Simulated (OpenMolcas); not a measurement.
**Cr⁴⁺ among point charges: CASSCF and CASPT2 levels and susceptibility**

How does a field of 6 point charges split the states of Cr⁴⁺, and what χT follows?

The numbers are computed with OpenMolcas 26.06 (state-averaged CASSCF and CASPT2, spin-orbit coupling by RASSI with atomic mean-field integrals), except any that are marked as measured or tabulated.

## (1) The system

* Species: Cr⁴⁺ (chromium, Z = 24, 20 electrons)
* Basis: ANO-RCC-VDZP [5s4p2d1f], 34 functions
* Scalar Hamiltonian: DKH2, point nucleus
* Inactive shells: 1s 2s 2p 3s 3p
* Active space: 2 electrons in 5 orbitals (3d)
* Some configurations of this space: 3d2
* Orbitals: optimised for each spin and parity, averaged over all roots

Outer shells as boxes (Hund's rule):

3d2
```
3d [↑ ][↑ ][  ][  ][  ]
```


Each step is its own input file, run in one work folder so that later steps find the files of earlier ones. Labels, J, g values, rates, χT and fits are worked out afterwards by a script from the matrices that RASSI stores. The input lists half of the charges; inversion (Group=XYZ) makes the rest.

## (2) Basis and integrals

a.inp reads:

```
&GATEWAY
Coord
1

Cr 0.0 0.0 0.0
Basis=ANO-RCC-VDZP
Group=XYZ
NoMove
AngMom=0.0 0.0 0.0
AMFI
XField
3 Angstrom 0
1.740000 0.000000 0.000000 -2.000000
0.000000 1.740000 0.000000 -2.000000
0.000000 0.000000 1.740000 -2.000000
&SEWARD
```

On the command line:

```bash
> OMP_NUM_THREADS=1 MOLCAS_MEM=1689 MOLCAS_PROJECT=a pymolcas a.inp > a.log
```

Log:

```text
Basis set label: CR.ANO-RCC...5S4P2D1F.

      Electronic valence basis set:
      ------------------
      Associated Effective Charge  24.000000 au
      Associated Actual Charge     24.000000 au
      Nuclear Model: Point charge

      Shell  nPrim  nBasis  Cartesian Spherical Contaminant
         s      21       5        X
         p      15       4        X
         d      10       2                 X
         f       6       1                 X
                  Relativistic Douglas-Kroll-Hess integrals:
                    - DKH order of Hamiltonian: 2
                    - DKH order of Properties : 0
                  Atomic mean-field integrals
```

## (3) CASSCF: triplets of even parity, 10 roots

a.inp reads:

```
&RASSCF
FileOrb=start.orb
Symmetry=1
Spin=3
nActEl=2 0 0
Inactive=3 6
Ras2=5 0
CIRoot=10 10 1
SDav=10
CIMx=300
Iter=120 100
PrWF=0.3
OrbListing=Nothing
MaxOrb=0
>>> COPY $Project.JobIph JOB001
```

start.orb holds the contracted functions of the basis, ordered by shell, or the orbitals of the step before.

Log, shortened:

```text
[...]
      Number of active orbitals                  5
[...]
      Spin quantum number                      1.0
[...]
      Active orbitals                            5   0
[...]
      Number of CSFs                            10
      Number of root(s) required                10
[...]
      Convergence after  7 iterations
[...]
      Natural orbitals and occupation numbers for root  1
      sym 1:   0.118206   0.881794  -0.000000   0.881794   0.118206
      Natural orbitals and occupation numbers for root  2
      sym 1:   0.910451   0.910451   0.089549   0.089549  -0.000000
      Natural orbitals and occupation numbers for root  3
      sym 1:   0.089141   0.089141   0.000000   0.910859   0.910859
::    RASSCF root number  1 Total energy:  -1060.61839902
::    RASSCF root number  2 Total energy:  -1060.61839902
::    RASSCF root number  3 Total energy:  -1060.61839902
[...]
::    RASSCF root number  7 Total energy:  -1060.56526440
::    RASSCF root number  8 Total energy:  -1060.51206060
::    RASSCF root number  9 Total energy:  -1060.51206060
::    RASSCF root number 10 Total energy:  -1060.51206060
```

## (4) Reference wave functions, singlets of even parity, 15 roots

a.inp reads:

```
&RASSCF
FileOrb=start.orb
Symmetry=1
Spin=1
nActEl=2 0 0
Inactive=3 6
Ras2=5 0
CIRoot=15 15 1
SDav=15
CIMx=300
Iter=120 100
PrWF=0.3
OrbListing=Nothing
MaxOrb=0
>>> COPY $Project.JobIph JOB002
```

Log, shortened:

```text
[...]
      Number of active orbitals                  5
[...]
      Spin quantum number                      0.0
[...]
      Active orbitals                            5   0
[...]
      Number of CSFs                            15
      Number of root(s) required                15
[...]
      Convergence after  6 iterations
[...]
      Natural orbitals and occupation numbers for root  1
      sym 1:   0.000930   0.705543   0.150782   0.877122   0.265623
      Natural orbitals and occupation numbers for root  2
      sym 1:   0.590838   0.340853   0.009343   0.991258   0.067709
      Natural orbitals and occupation numbers for root  3
      sym 1:   0.854759   0.793414   0.000170   0.156216   0.195440
::    RASSCF root number  1 Total energy:  -1060.54014055
::    RASSCF root number  2 Total energy:  -1060.54014055
::    RASSCF root number  3 Total energy:  -1060.54014055
[...]
::    RASSCF root number 12 Total energy:  -1060.48167537
::    RASSCF root number 13 Total energy:  -1060.46702075
::    RASSCF root number 14 Total energy:  -1060.46702075
::    RASSCF root number 15 Total energy:  -1060.31676570
```

## (5) State interaction with spin-orbit coupling

a.inp reads:

```
&RASSI
NrOfJobIphs=2 10 15
1 2 3 4 5 6 7 8 9 10
1 2 3 4 5 6 7 8 9 10 11 12 13 14 15
IphNames
JOB001
JOB002
EJob
SpinOrbit
DIPRint=1.0
SOCoupling=1000.0
Subsets=2
Property=9
'ANGMOM' 1 'ANGMOM' 2 'ANGMOM' 3 'MLTPL  1' 1 'MLTPL  1' 2 'MLTPL  1' 3
'AMFI' 1 'AMFI' 2 'AMFI' 3
SOProperty=3
'ANGMOM' 1 'ANGMOM' 2 'ANGMOM' 3
```

Log, shortened:

```text
SPIN-FREE ENERGIES:
  (Shifted by EMIN (a.u.) =      -1060.6183990219)
 SF State       Relative EMIN(au)   Rel lowest level(eV)    D:o, cm**(-1)      L_eff
     1             0.0000000000        0.0000000000              0.0000         3.0
     2             0.0000000000        0.0000000000              0.0000         3.0
     3             0.0000000000        0.0000000000              0.0000         3.0
     4             0.0241369529        0.6567999469           5297.4488         3.0
     5             0.0241369529        0.6567999469           5297.4488         3.0
     6             0.0241369529        0.6567999469           5297.4488         3.0
     7             0.0531346262        1.4458668373          11661.7025         3.0
    11             0.0782584732        2.1295215410          17175.7496         2.3
    12             0.0782584732        2.1295215410          17175.7496         2.3
    13             0.0782584732        2.1295215410          17175.7496         2.3
[...]
Eigenvalues of complex Hamiltonian:
   -----------------------------------
  (Shifted by EMIN (a.u.) =      -1060.6183990219)
 SO State       Relative EMIN(au)   Rel lowest level(eV)    D:o, cm**(-1)     J-value
     1            -0.0014146563        0.0000000000              0.0000         2.0
     2            -0.0014146563        0.0000000000              0.0000         2.2
     3            -0.0012352385        0.0048822076             39.3777         2.2
     4            -0.0012352385        0.0048822076             39.3777         2.1
     5            -0.0012352385        0.0048822076             39.3777         2.2
     6             0.0010133783        0.0660701871            532.8920         2.3
     7             0.0010133783        0.0660701871            532.8920         3.1
     8             0.0010133783        0.0660701871            532.8920         3.1
     9             0.0022140166        0.0987412205            796.4017         3.2
    10             0.0233866565        0.6748781015           5443.2590         2.4
    11             0.0236225972        0.6812983755           5495.0420         2.4
[...]
```

These steps took 4.1 s in all on 1 thread of Arm Neoverse V2, shared host.

Spin-free states:

```
  state  degeneracy  E (cm-1)  free-ion L (%)
triplet           3         0          F (99)
triplet           3      5297         F (100)
    3B1           1     11662         F (100)
singlet           3     17176          D (88)
singlet           2     18155          D (73)
triplet           3     23339          P (99)
singlet           3     27344          G (88)
    1A1           1     29996          G (96)
singlet           3     30007         G (100)
singlet           2     33224          G (73)
    1A1           1     66201          S (96)
```

With spin-orbit coupling:

```
E (cm-1)  Degeneracy  Label  2S+1
     0.0           2            3
    39.4           3            3
   532.9           3            3
   796.4           1     A1     3
    5443           1     B1     3
    5495           3            3
    5709           3            3
    5740           2            3
   11999           3            3
   17480           3            1
   18435           2            1
   23307           1     A1     3
   23486           3            3
   23835           3            3
   23845           2            3
   27668           3            1
   30312           1     A1     1
   30322           3            1
   33547           2            1
   66526           1     A1     1
```

Powder χT (cm³ K/mol): 0.00 at 2 K, 0.01 at 5 K, 0.02 at 10 K, 0.05 at 20 K, 0.12 at 50 K, 0.23 at 100 K, 0.33 at 150 K, 0.44 at 200 K, 0.53 at 250 K, 0.62 at 300 K.

Orbitals of the lowest block (energies include the constant potential of the surroundings):

```csv
shell,space,energy (hartree),mean occupation,⟨r²⟩ (bohr²)
1s,inactive,-220.6791,2.000,0.00539
2s,inactive,-25.3072,2.000,0.100
2p,inactive,-20.9373,6.000,0.0823
3s,inactive,-1.9393,2.000,0.890
3p,inactive,-0.6092,6.000,0.997
3d,RAS2,,2.000,1.28
```

## (6) CASPT2: IPEA 0.25, imaginary shift 0.1 (closed shells correlated: 3s 3p)

a.inp reads:

```
>>> COPY JOB001 $Project.JobIph
&CASPT2
Multistate=10 1 2 3 4 5 6 7 8 9 10
NoMult
Frozen=2 3
IPEA=0.25
Imaginary=0.1
MaxIter=60
WThr=0.0 0.3 0.05
PrWF=0.5
NoMix
>>> COPY JOB002 $Project.JobIph
&CASPT2
Multistate=15 1 2 3 4 5 6 7 8 9 10 11 12 13 14 15
NoMult
Frozen=2 3
IPEA=0.25
Imaginary=0.1
MaxIter=60
WThr=0.0 0.3 0.05
PrWF=0.5
NoMix
```

Log, shortened:

```text
[...]
      Active orbitals                            5   0
[...]
      E2 (Variational):          -0.2310619282
      Total energy:           -1060.8494609500
[...]
::    CASPT2 Root  1     Total energy:  -1060.84946095
::    CASPT2 Root  2     Total energy:  -1060.84880692
[...]
::    CASPT2 Root 12     Total energy:  -1060.71761193
::    CASPT2 Root 13     Total energy:  -1060.70390738
::    CASPT2 Root 14     Total energy:  -1060.70381166
::    CASPT2 Root 15     Total energy:  -1060.58174591
```

This run took 1.4 s in all on 1 thread of Arm Neoverse V2, shared host.

SS-CASPT2: lowest energy less the reference's lowest, -0.2306 hartree; reference weights 0.955 to 0.966.

States without spin-orbit coupling:

```csv
state,degeneracy,E (cm-1),free-ion L (%)
triplet,3,0,F (99)
triplet,3,5515,F (100)
3B1,1,12663,F (100)
singlet,3,14535,D (88)
singlet,2,15887,D (73)
triplet,3,20624,P (99)
singlet,3,25258,G (88)
1A1,1,27366,G (96)
singlet,3,28503,G (100)
singlet,2,31860,G (73)
1A1,1,58661,S (96)
```

With spin-orbit coupling:

```json
{"E (cm-1)": "0", "Degeneracy": "2", "Label": "", "2S+1": "3"}
{"E (cm-1)": "38", "Degeneracy": "3", "Label": "", "2S+1": "3"}
{"E (cm-1)": "530", "Degeneracy": "3", "Label": "", "2S+1": "3"}
{"E (cm-1)": "800", "Degeneracy": "1", "Label": "A1", "2S+1": "3"}
{"E (cm-1)": "5660", "Degeneracy": "1", "Label": "B1", "2S+1": "3"}
{"E (cm-1)": "5710", "Degeneracy": "3", "Label": "", "2S+1": "3"}
{"E (cm-1)": "5930", "Degeneracy": "3", "Label": "", "2S+1": "3"}
{"E (cm-1)": "5950", "Degeneracy": "2", "Label": "", "2S+1": "3"}
{"E (cm-1)": "12990", "Degeneracy": "3", "Label": "", "2S+1": "3"}
{"E (cm-1)": "14850", "Degeneracy": "3", "Label": "", "2S+1": "1"}
{"E (cm-1)": "16160", "Degeneracy": "2", "Label": "", "2S+1": "1"}
{"E (cm-1)": "20590", "Degeneracy": "1", "Label": "A1", "2S+1": "3"}
{"E (cm-1)": "20770", "Degeneracy": "3", "Label": "", "2S+1": "3"}
{"E (cm-1)": "21120", "Degeneracy": "3", "Label": "", "2S+1": "3"}
{"E (cm-1)": "21130", "Degeneracy": "2", "Label": "", "2S+1": "3"}
{"E (cm-1)": "25580", "Degeneracy": "3", "Label": "", "2S+1": "1"}
{"E (cm-1)": "27680", "Degeneracy": "1", "Label": "A1", "2S+1": "1"}
{"E (cm-1)": "28820", "Degeneracy": "3", "Label": "", "2S+1": "1"}
{"E (cm-1)": "32180", "Degeneracy": "2", "Label": "", "2S+1": "1"}
{"E (cm-1)": "58990", "Degeneracy": "1", "Label": "A1", "2S+1": "1"}
```

Powder χT (cm³ K/mol): 0.00 at 2 K, 0.01 at 5 K, 0.02 at 10 K, 0.05 at 20 K, 0.12 at 50 K, 0.23 at 100 K, 0.34 at 150 K, 0.44 at 200 K, 0.53 at 250 K, 0.62 at 300 K.

## (7) The methods side by side

A. CASSCF
B. SS-CASPT2, IPEA 0.25, imaginary shift 0.1 (closed shells correlated: 3s 3p)

| method | ground state | first state of that spin (cm-1) | first gap with spin-orbit (cm-1) | χT at 300 K |
| --- | --- | --- | --- | --- |
| A | triplet | triplet 5297 | 39.4 | 0.62 |
| B | triplet | triplet 5515 | 38.4 | 0.62 |

## (8) Summary of results

| quantity | value |
| --- | --- |
| method | SS-CASPT2, IPEA 0.25, imaginary shift 0.1 (closed shells correlated: 3s 3p) |
| spin-free ground state | triplet, 3-fold in its orbital part |
| first state of the same spin within the active space | triplet at 5520 cm⁻¹ |
| lowest level | 2-fold, g = 0.00, 0.00, 0.00 |
| next level | 38.4 cm⁻¹ |
| χT at 300 K | 0.62 cm³ K/mol |
| effective moment at 300 K | 2.23 μB |

Cost by method:

```csv
method,time of its own steps,time with the reference
A. CASSCF,4.1 s,4.1 s
"B. SS-CASPT2, IPEA 0.25, imaginary shift 0.1, +3s 3p",1.4 s,5.5 s
```

Times are of one thread on a shared host.

**Reading.** The spin-free ground state (triplet) comes to 99 % from free-ion F terms and keeps the highest spin of the shell. χT at 300 K is 0.62, against 1.00 cm³ K/mol for the spin alone, so spin-orbit coupling lowers it. CASPT2 does not keep the components of a term degenerate, and the means are used. The field of point charges can differ much from that of real complexes. This is an electrostatic model: the charges have no orbitals.
